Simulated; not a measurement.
# H19N3Si6Sn: single points with varied inputs

Aim: run H19N3Si6Sn under a spread of inputs, and see what each costs and gives.

The runs use an electronic-structure code, Gaussian basis; the settings change from run to run.

## Step 1: The molecule

The geometry comes from an earlier relaxation with PBE0-D4 in a triple-zeta def2 set; it is a stationary point, not always the lowest conformer. Sn takes a core potential in def2 sets; no spin-orbit term is included.

SMILES `[SiH3][N]([SiH3])[SnH]([N]([SiH3])[SiH3])[N]([SiH3])[SiH3]`, 29 atoms, charge 0, spin multiplicity 1.

Atoms are counted from 1 here; the program's logs count them from 0.

Bond lengths: Si1–N2 1.733 Å, Si1–H11 1.489 Å, Si1–H12 1.486 Å, Si1–H13 1.488 Å, N2–Si3 1.730 Å, N2–Sn4 2.024 Å, Si3–H14 1.489 Å, Si3–H15 1.486 Å, Si3–H16 1.491 Å, Sn4–N5 2.023 Å, Sn4–N8 2.023 Å, Sn4–H17 1.696 Å, N5–Si6 1.733 Å, N5–Si7 1.730 Å, Si6–H18 1.488 Å, Si6–H19 1.489 Å, Si6–H20 1.486 Å, Si7–H21 1.489 Å and more. Angles: N2–Si1–H11 107.0°, N2–Si1–H12 111.8°, N2–Si1–H13 112.1°, H11–Si1–H12 109.3°, H11–Si1–H13 108.5°, H12–Si1–H13 108.1°, Si1–N2–Si3 120.9°, Si1–N2–Sn4 119.6°, Si3–N2–Sn4 119.3°, N2–Si3–H14 112.1°, N2–Si3–H15 111.9°, N2–Si3–H16 107.2°, H14–Si3–H15 108.1°, H14–Si3–H16 108.4°, H15–Si3–H16 109.1°, N2–Sn4–N5 104.9°, N2–Sn4–N8 104.8°, N2–Sn4–H17 113.7° and more.

## Step 2: B2PLYP/def2-mTZVP

Set apart from the defaults: unrestricted orbitals, coordinates scaled by 1.12.

Input file in.yaml:

```yaml
crystal:
  periodic: [false, false, false]
  atoms:
    - {symbol: Si, position_ang: [-0.205674, 1.128237, 2.817928]}
    - {symbol: N, position_ang: [0.039074, -0.612166, 1.993291]}
    - {symbol: Si, position_ang: [-0.259024, -2.240995, 2.998627]}
    - {symbol: Sn, position_ang: [0.828655, -0.745482, -0.126885]}
    - {symbol: N, position_ang: [1.413631, 1.376943, -0.664734]}
    - {symbol: Si, position_ang: [0.259122, 2.427637, -1.818841]}
    - {symbol: Si, position_ang: [3.120604, 2.071250, -0.067303]}
    - {symbol: N, position_ang: [-0.994421, -1.186709, -1.398820]}
    - {symbol: Si, position_ang: [-2.759081, -1.151232, -0.590285]}
    - {symbol: Si, position_ang: [-0.757319, -1.719593, -3.246133]}
    - {symbol: H, position_ang: [-0.891814, 0.865575, 4.315299]}
    - {symbol: H, position_ang: [-1.208670, 2.102881, 1.916313]}
    - {symbol: H, position_ang: [1.240869, 1.928808, 3.031059]}
    - {symbol: H, position_ang: [0.784087, -2.380475, 4.292097]}
    - {symbol: H, position_ang: [-1.816018, -2.335928, 3.578612]}
    - {symbol: H, position_ang: [0.015698, -3.519260, 1.959324]}
    - {symbol: H, position_ang: [2.234643, -2.004566, -0.341765]}
    - {symbol: H, position_ang: [0.153378, 1.782383, -3.352128]}
    - {symbol: H, position_ang: [0.934821, 3.948521, -1.928532]}
    - {symbol: H, position_ang: [-1.281570, 2.553700, -1.203240]}
    - {symbol: H, position_ang: [4.159691, 2.362332, -1.338600]}
    - {symbol: H, position_ang: [2.948778, 3.485503, 0.793077]}
    - {symbol: H, position_ang: [3.806325, 0.911403, 0.919767]}
    - {symbol: H, position_ang: [-2.942763, -2.340691, 0.562945]}
    - {symbol: H, position_ang: [-3.860031, -1.423516, -1.813165]}
    - {symbol: H, position_ang: [-3.082310, 0.316490, 0.123858]}
    - {symbol: H, position_ang: [-1.236230, -3.294626, -3.511554]}
    - {symbol: H, position_ang: [-1.606512, -0.739086, -4.288830]}
    - {symbol: H, position_ang: [0.872906, -1.599034, -3.588761]}
basis:
  gaussian: {orbitals: def2-mTZVP}
magnetization: {spin_polarized: true, initial_magnetization: 0}
hamiltonian: {xc: {name: B2PLYP}}
output: {forces: true}
```

Command:

```console
$ dft run in.yaml --threads 11 --pin off --events-out ev --progress --plain --max-ram 174080MiB --backend cuda --devices 0, --max-vram 75GiB
```

Standard output (excerpt; [...] marks lines left out):

```text
Functional definition: B2PLYP
  name "B2PLYP"
  cite "Grimme, J. Chem. Phys. 124, 034108 (2006) doi:10.1063/1.2148954"
  cite "Becke, Phys. Rev. A 38, 3098 (1988) doi:10.1103/PhysRevA.38.3098"
  cite "Lee, Yang & Parr, Phys. Rev. B 37, 785 (1988) doi:10.1103/PhysRevB.37.785"
[...]
2678 factors; integrals over basis functions are off by at most 9.0e-4 eV
[...]
mean field -57827.85533978 eV, -2125.1344866086 hartree, gradient 4.3e-6 eV, S^2 0.000000; 0 other end points of the search recorded, 0 dependent functions left out
37 core orbitals not correlated: weight in the atoms' cores, before any rotation towards them, 1.000 or more for the frozen orbitals, at most 0.000 for the correlated occupied ones
reference -57827.85566393 eV, -2125.1344985209 hartree; 36, 36 occupied and 209, 209 virtual orbitals, 2678 factors
second order -42.96719764 eV of doubles, -0.00000000 eV of singles
[...]
Total energy: -57839.45680729 eV, -2125.5608326760 hartree
Atom 0 at    -0.205674     1.128237     2.817928 Å, force     0.114150    -0.681294    -0.274509 eV/Å
Atom 1 at     0.039074    -0.612166     1.993291 Å, force    -0.117665    -0.065400     0.721452 eV/Å
Atom 2 at    -0.259024    -2.240995     2.998627 Å, force     0.213366     0.565555    -0.519519 eV/Å
Atom 3 at     0.828655    -0.745482    -0.126885 Å, force    -1.094254     0.978615     0.167867 eV/Å
[...]
Atom 13 at     0.784087    -2.380475     4.292097 Å, force    -1.461969     0.222998    -1.800661 eV/Å
Atom 14 at    -1.816018    -2.335928     3.578612 Å, force     2.187205     0.179617    -0.827996 eV/Å
Atom 15 at     0.015698    -3.519260     1.959324 Å, force    -0.372858     1.843142     1.424882 eV/Å
Atom 16 at     2.234643    -2.004566    -0.341765 Å, force    -1.313607     1.176391     0.200911 eV/Å
Atom 17 at     0.153378     1.782383    -3.352128 Å, force     0.162436     0.896616     2.164887 eV/Å
Atom 18 at     0.934821     3.948521    -1.928532 Å, force    -0.902420    -2.154374     0.192880 eV/Å
Atom 19 at    -1.281570     2.553700    -1.203240 Å, force     2.205340    -0.200569    -0.838077 eV/Å
Atom 20 at     4.159691     2.362332    -1.338600 Å, force    -1.474292    -0.394635     1.761386 eV/Å
Atom 21 at     2.948778     3.485503     0.793077 Å, force     0.197127    -1.989549    -1.227248 eV/Å
Atom 22 at     3.806325     0.911403     0.919767 Å, force    -1.014067     1.602299    -1.404481 eV/Å
Atom 23 at    -2.942763    -2.340691     0.562945 Å, force     0.275425     1.668836    -1.629557 eV/Å
Atom 24 at    -3.860031    -1.423516    -1.813165 Å, force     1.593907     0.379283     1.675716 eV/Å
Atom 25 at    -3.082310     0.316490     0.123858 Å, force     0.498760    -2.072172    -1.032350 eV/Å
Atom 26 at    -1.236230    -3.294626    -3.511554 Å, force     0.644955     2.205540     0.386966 eV/Å
Atom 27 at    -1.606512    -0.739086    -4.288830 Å, force     1.172651    -1.363506     1.506010 eV/Å
Atom 28 at     0.872906    -1.599034    -3.588761 Å, force    -2.291603    -0.154464     0.539801 eV/Å
Dipole moment:     0.120200    -0.107734    -0.018274 e Å
```

Run time: 10 s. Hardware: 1 × H100 with 11 threads of AMD EPYC 7R13, shared host; peak host memory 2.7 GiB.

Largest force 2.369 eV/Å, dipole 0.78 D, ⟨S²⟩ 0.000.

## Step 3: RPBE/def2-mTZVPP

This run has finite nuclei.

Input file in.yaml:

```yaml
crystal:
  periodic: [false, false, false]
  atoms:
    - {symbol: Si, position_ang: [-0.183637, 1.007355, 2.516007]}
    - {symbol: N, position_ang: [0.034887, -0.546577, 1.779724]}
    - {symbol: Si, position_ang: [-0.231271, -2.000888, 2.677345]}
    - {symbol: Sn, position_ang: [0.739871, -0.665609, -0.113290]}
    - {symbol: N, position_ang: [1.262171, 1.229413, -0.593513]}
    - {symbol: Si, position_ang: [0.231359, 2.167533, -1.623965]}
    - {symbol: Si, position_ang: [2.786254, 1.849330, -0.060092]}
    - {symbol: N, position_ang: [-0.887876, -1.059562, -1.248947]}
    - {symbol: Si, position_ang: [-2.463465, -1.027885, -0.527040]}
    - {symbol: Si, position_ang: [-0.676178, -1.535351, -2.898333]}
    - {symbol: H, position_ang: [-0.796263, 0.772835, 3.852946]}
    - {symbol: H, position_ang: [-1.079169, 1.877573, 1.710993]}
    - {symbol: H, position_ang: [1.107919, 1.722150, 2.706303]}
    - {symbol: H, position_ang: [0.700078, -2.125424, 3.832230]}
    - {symbol: H, position_ang: [-1.621444, -2.085650, 3.195189]}
    - {symbol: H, position_ang: [0.014016, -3.142196, 1.749396]}
    - {symbol: H, position_ang: [1.995217, -1.789791, -0.305147]}
    - {symbol: H, position_ang: [0.136944, 1.591413, -2.992971]}
    - {symbol: H, position_ang: [0.834662, 3.525465, -1.721904]}
    - {symbol: H, position_ang: [-1.144259, 2.280089, -1.074322]}
    - {symbol: H, position_ang: [3.714010, 2.109225, -1.195178]}
    - {symbol: H, position_ang: [2.632837, 3.112057, 0.708104]}
    - {symbol: H, position_ang: [3.398504, 0.813753, 0.821220]}
    - {symbol: H, position_ang: [-2.627467, -2.089903, 0.502629]}
    - {symbol: H, position_ang: [-3.446456, -1.270996, -1.618897]}
    - {symbol: H, position_ang: [-2.752062, 0.282581, 0.110588]}
    - {symbol: H, position_ang: [-1.103776, -2.941631, -3.135316]}
    - {symbol: H, position_ang: [-1.434386, -0.659898, -3.829313]}
    - {symbol: H, position_ang: [0.779380, -1.427709, -3.204251]}
basis:
  gaussian: {orbitals: def2-mTZVPP, nuclear_model: gaussian}
hamiltonian: {xc: {name: RPBE}}
```

Launched as before.

Standard output:

```text
Functional definition: RPBE
  name "RPBE"
  cite "Hammer, Hansen & Nørskov, Phys. Rev. B 59, 7413 (1999) doi:10.1103/PhysRevB.59.7413"
  cite "Perdew, Burke & Ernzerhof, Phys. Rev. Lett. 77, 3865 (1996) doi:10.1103/PhysRevLett.77.3865"
  parameter kappa = 0.804
  parameter beta = 0.06672455060314922
  exchange = rpbe_x(kappa = kappa, mu = beta*pi^2/3)
  correlation = pbe_c(beta = beta)
3405 factors; their error is unknown
mean field evaluation 1: about -57846.3909 eV, gradient 1.3e2 eV
mean field evaluation 2: about -57649.9362 eV, gradient 2.7e2 eV
mean field evaluation 4: about -57876.8287 eV, gradient 2.5e1 eV
mean field evaluation 8: about -57878.5589 eV, gradient 4.6e-1 eV
mean field evaluation 16: about -57878.4974 eV, gradient 2.0e-3 eV
mean field -57878.49744145 eV, -2126.9955495188 hartree, gradient 2.7e-5 eV, S^2 0.000000; 0 other end points of the search recorded, 0 dependent functions left out
reference -57878.49752696 eV, -2126.9955526611 hartree; 73, 73 occupied and 292, 292 virtual orbitals, 3405 factors
Total energy: -57878.49752696 eV, -2126.9955526611 hartree
```

Run time: 4.9 s. Hardware: 1 × H100 with 11 threads of AMD EPYC 7R13, shared host.

## Step 4: SVWN5/def2-mTZVP

This run has atoms shaken by 0.15 Å, density fitting with def2-universal-jkfit, a point charge of 2.00 e beside it.

Input file in.yaml:

```yaml
crystal:
  periodic: [false, false, false]
  atoms:
    - {symbol: Si, position_ang: [-0.265957, 0.949703, 2.500875]}
    - {symbol: N, position_ang: [0.073155, -0.754353, 1.919126]}
    - {symbol: Si, position_ang: [-0.380313, -2.086286, 2.535795]}
    - {symbol: Sn, position_ang: [0.663039, -0.804054, -0.045101]}
    - {symbol: N, position_ang: [1.547887, 1.244906, -0.401651]}
    - {symbol: Si, position_ang: [0.397113, 1.929244, -1.583669]}
    - {symbol: Si, position_ang: [2.889220, 1.666754, -0.343283]}
    - {symbol: N, position_ang: [-0.884795, -0.888494, -1.379410]}
    - {symbol: Si, position_ang: [-2.570075, -1.000569, -0.462253]}
    - {symbol: Si, position_ang: [-0.783836, -1.659961, -2.977214]}
    - {symbol: H, position_ang: [-0.844130, 0.905685, 3.856527]}
    - {symbol: H, position_ang: [-0.887350, 1.834257, 1.684037]}
    - {symbol: H, position_ang: [1.090580, 1.921054, 2.824170]}
    - {symbol: H, position_ang: [0.758178, -2.169229, 3.767843]}
    - {symbol: H, position_ang: [-1.374760, -1.816817, 3.012924]}
    - {symbol: H, position_ang: [-0.107504, -3.406337, 1.814170]}
    - {symbol: H, position_ang: [1.943728, -1.843679, -0.288012]}
    - {symbol: H, position_ang: [-0.102173, 1.632512, -2.999390]}
    - {symbol: H, position_ang: [0.900870, 3.508228, -1.742214]}
    - {symbol: H, position_ang: [-0.871829, 1.792705, -0.901415]}
    - {symbol: H, position_ang: [3.666687, 2.019270, -1.371251]}
    - {symbol: H, position_ang: [2.501379, 2.989835, 0.724519]}
    - {symbol: H, position_ang: [3.309313, 1.033849, 0.794163]}
    - {symbol: H, position_ang: [-2.390627, -2.157080, 0.307866]}
    - {symbol: H, position_ang: [-3.616315, -1.168298, -1.839434]}
    - {symbol: H, position_ang: [-2.956017, 0.744511, 0.185341]}
    - {symbol: H, position_ang: [-1.027001, -2.946966, -3.197329]}
    - {symbol: H, position_ang: [-1.461942, -0.672791, -4.149944]}
    - {symbol: H, position_ang: [0.654974, -1.516718, -3.210884]}
basis:
  gaussian: {orbitals: def2-mTZVP, fitting: {mean_field: def2-universal-jkfit}, point_charges: [{charge: 2.00, position_ang: [7.206, -0.328, -0.606]}]}
hamiltonian: {xc: {name: SVWN5}}
output: {forces: true}
```

Same command.

Standard output (excerpt; [...] marks lines left out):

```text
Functional definition: SVWN5
  name "SVWN5"
  cite "Dirac, Proc. Camb. Phil. Soc. 26, 376 (1930) doi:10.1017/S0305004100016108"
  cite "Slater, Phys. Rev. 81, 385 (1951) doi:10.1103/PhysRev.81.385"
  cite "Vosko, Wilk & Nusair, Can. J. Phys. 58, 1200 (1980) doi:10.1139/p80-159"
[...]
1559 factors; integrals over basis functions are off by at most 7.6e-1 eV
[...]
mean field -57632.45410026 eV, -2117.9536235040 hartree, gradient 6.1e-5 eV, S^2 0.000000; 0 other end points of the search recorded, 0 dependent functions left out
[...]
reference -57632.45417552 eV, -2117.9536262697 hartree; 73, 73 occupied and 209, 209 virtual orbitals, 1559 factors
Total energy: -57632.45417552 eV, -2117.9536262697 hartree
Atom 0 at    -0.265957     0.949703     2.500875 Å, force     3.943370    -1.276421     2.398358 eV/Å
[...]
Atom 19 at    -0.871829     1.792705    -0.901415 Å, force    -0.817887     0.234188     0.591230 eV/Å
Atom 20 at     3.666687     2.019270    -1.371251 Å, force     2.896381     0.720436    -3.080036 eV/Å
Atom 21 at     2.501379     2.989835     0.724519 Å, force     1.363805    -0.608289    -1.460439 eV/Å
Atom 22 at     3.309313     1.033849     0.794163 Å, force     2.664545    -2.048268     2.172787 eV/Å
Atom 23 at    -2.390627    -2.157080     0.307866 Å, force    -0.189521    -1.417689     1.492138 eV/Å
Atom 24 at    -3.616315    -1.168298    -1.839434 Å, force     1.361791     0.020382     2.069122 eV/Å
Atom 25 at    -2.956017     0.744511     0.185341 Å, force     0.654385    -2.888992    -0.650917 eV/Å
Atom 26 at    -1.027001    -2.946966    -3.197329 Å, force    -1.217981    -4.002843    -0.307058 eV/Å
Atom 27 at    -1.461942    -0.672791    -4.149944 Å, force     0.585940    -1.280381     1.564885 eV/Å
Atom 28 at     0.654974    -1.516718    -3.210884 Å, force     0.862469    -0.006769    -0.232815 eV/Å
Dipole moment:    -1.903014    -0.837173    -0.263231 e Å
```

Run time: 3.9 s. Hardware: 1 × H100 with 11 threads of AMD EPYC 7R13, shared host.

Largest force 21.299 eV/Å, dipole 10.07 D.

## Step 5: revPBE0/def2-TZVPP

Set apart from the defaults: finite nuclei, D3(BJ) with three-body dispersion, high accuracy, the search for lower states set to off.

Input file in.yaml:

```yaml
crystal:
  periodic: [false, false, false]
  atoms:
    - {symbol: Si, position_ang: [-0.183637, 1.007355, 2.516007]}
    - {symbol: N, position_ang: [0.034887, -0.546577, 1.779724]}
    - {symbol: Si, position_ang: [-0.231271, -2.000888, 2.677345]}
    - {symbol: Sn, position_ang: [0.739871, -0.665609, -0.113290]}
    - {symbol: N, position_ang: [1.262171, 1.229413, -0.593513]}
    - {symbol: Si, position_ang: [0.231359, 2.167533, -1.623965]}
    - {symbol: Si, position_ang: [2.786254, 1.849330, -0.060092]}
    - {symbol: N, position_ang: [-0.887876, -1.059562, -1.248947]}
    - {symbol: Si, position_ang: [-2.463465, -1.027885, -0.527040]}
    - {symbol: Si, position_ang: [-0.676178, -1.535351, -2.898333]}
    - {symbol: H, position_ang: [-0.796263, 0.772835, 3.852946]}
    - {symbol: H, position_ang: [-1.079169, 1.877573, 1.710993]}
    - {symbol: H, position_ang: [1.107919, 1.722150, 2.706303]}
    - {symbol: H, position_ang: [0.700078, -2.125424, 3.832230]}
    - {symbol: H, position_ang: [-1.621444, -2.085650, 3.195189]}
    - {symbol: H, position_ang: [0.014016, -3.142196, 1.749396]}
    - {symbol: H, position_ang: [1.995217, -1.789791, -0.305147]}
    - {symbol: H, position_ang: [0.136944, 1.591413, -2.992971]}
    - {symbol: H, position_ang: [0.834662, 3.525465, -1.721904]}
    - {symbol: H, position_ang: [-1.144259, 2.280089, -1.074322]}
    - {symbol: H, position_ang: [3.714010, 2.109225, -1.195178]}
    - {symbol: H, position_ang: [2.632837, 3.112057, 0.708104]}
    - {symbol: H, position_ang: [3.398504, 0.813753, 0.821220]}
    - {symbol: H, position_ang: [-2.627467, -2.089903, 0.502629]}
    - {symbol: H, position_ang: [-3.446456, -1.270996, -1.618897]}
    - {symbol: H, position_ang: [-2.752062, 0.282581, 0.110588]}
    - {symbol: H, position_ang: [-1.103776, -2.941631, -3.135316]}
    - {symbol: H, position_ang: [-1.434386, -0.659898, -3.829313]}
    - {symbol: H, position_ang: [0.779380, -1.427709, -3.204251]}
basis:
  gaussian: {orbitals: def2-TZVPP, nuclear_model: gaussian}
hamiltonian: {xc: {name: revPBE0}, dispersion: d3bjatm}
accuracy: high
scf: {lower_state_search: off}
```

Launched as before.

Standard output (excerpt; [...] marks lines left out):

```text
Functional definition: revPBE0
  name "revPBE0"
  cite "Zhang & Yang, Phys. Rev. Lett. 80, 890 (1998) doi:10.1103/PhysRevLett.80.890"
  cite "Adamo & Barone, J. Chem. Phys. 110, 6158 (1999) doi:10.1063/1.478522"
  cite "Perdew, Burke & Ernzerhof, Phys. Rev. Lett. 77, 3865 (1996) doi:10.1103/PhysRevLett.77.3865"
[...]
12221 factors; integrals over basis functions are off by at most 5.1e-7 eV
[...]
mean field -57873.64060216 eV, -2126.8170639670 hartree, gradient 2.7e-8 eV, S^2 0.000000; 0 other end points of the search recorded, 0 dependent functions left out
reference -57873.64060911 eV, -2126.8170642224 hartree; 73, 73 occupied and 588, 588 virtual orbitals, 12221 factors
Total energy: -57875.99980337 eV, -2126.9037630121 hartree
Checks for a lower state left out: stability, starts, cluster_reference, orbital_swaps, neighbouring_geometries, increment
```

Wall time 15 s (1 × H100 with 11 threads of AMD EPYC 7R13, shared host); peak host memory 3.3 GiB.

## Step 6: rPW86-PBE/STO-3G

Set apart from the defaults: D4 dispersion, high accuracy.

in.yaml: that of step 5 with these lines changed.

```diff
@@ -33,5 +33,5 @@
 basis:
-  gaussian: {orbitals: def2-TZVPP, nuclear_model: gaussian}
-hamiltonian: {xc: {name: revPBE0}, dispersion: d3bjatm}
+  gaussian: {orbitals: STO-3G}
+hamiltonian: {xc: {name: rPW86-PBE}, dispersion: d4}
 accuracy: high
-scf: {lower_state_search: off}
+output: {forces: true}
```

Command:

```console
$ dft run in.yaml --threads 11 --pin off --events-out ev --progress --plain --max-ram 174080MiB --backend cpu
```

Standard output (excerpt; [...] marks lines left out):

```text
Functional definition: rPW86-PBE
  name "rPW86-PBE"
  cite "Murray, Lee & Langreth, J. Chem. Theory Comput. 5, 2754 (2009) doi:10.1021/ct900365q"
  cite "Perdew, Burke & Ernzerhof, Phys. Rev. Lett. 77, 3865 (1996) doi:10.1103/PhysRevLett.77.3865"
  parent pbe
[...]
2701 factors; integrals over basis functions are off by at most 2.4e-8 eV
[...]
mean field -213852.18086556 eV, -7858.9226925950 hartree, gradient 4.2e-8 eV, S^2 0.000000; 0 other end points of the search recorded, 0 dependent functions left out
[...]
reference -213852.18088399 eV, -7858.9226932723 hartree; 87, 87 occupied and 28, 28 virtual orbitals, 2701 factors
Total energy: -213853.63957210 eV, -7858.9762990715 hartree
Atom 0 at    -0.183637     1.007355     2.516007 Å, force    -0.307144     0.884467     0.850829 eV/Å
Atom 1 at     0.034887    -0.546577     1.779724 Å, force     0.609374    -0.119579    -1.869371 eV/Å
[...]
Atom 19 at    -1.144259     2.280089    -1.074322 Å, force     0.468907    -0.056251    -0.267020 eV/Å
Atom 20 at     3.714010     2.109225    -1.195178 Å, force    -0.281334    -0.024025     0.460612 eV/Å
Atom 21 at     2.632837     3.112057     0.708104 Å, force     0.129984    -0.418971    -0.310054 eV/Å
Atom 22 at     3.398504     0.813753     0.821220 Å, force    -0.222012     0.570120    -0.414965 eV/Å
Atom 23 at    -2.627467    -2.089903     0.502629 Å, force     0.000525     0.441647    -0.342425 eV/Å
Atom 24 at    -3.446456    -1.270996    -1.618897 Å, force     0.336773     0.129100     0.603027 eV/Å
Atom 25 at    -2.752062     0.282581     0.110588 Å, force     0.077012    -0.510725    -0.169705 eV/Å
Atom 26 at    -1.103776    -2.941631    -3.135316 Å, force     0.135751     0.522094    -0.013650 eV/Å
Atom 27 at    -1.434386    -0.659898    -3.829313 Å, force     0.251651    -0.382660     0.279704 eV/Å
Atom 28 at     0.779380    -1.427709    -3.204251 Å, force    -0.732005    -0.079987     0.054221 eV/Å
Dipole moment:     0.132304    -0.118306    -0.020024 e Å
```

It took 11 s on 11 threads of AMD EPYC 7R13, shared host.

Largest force 1.970 eV/Å, dipole 0.86 D.

(Part 1 of 2 ends here.)
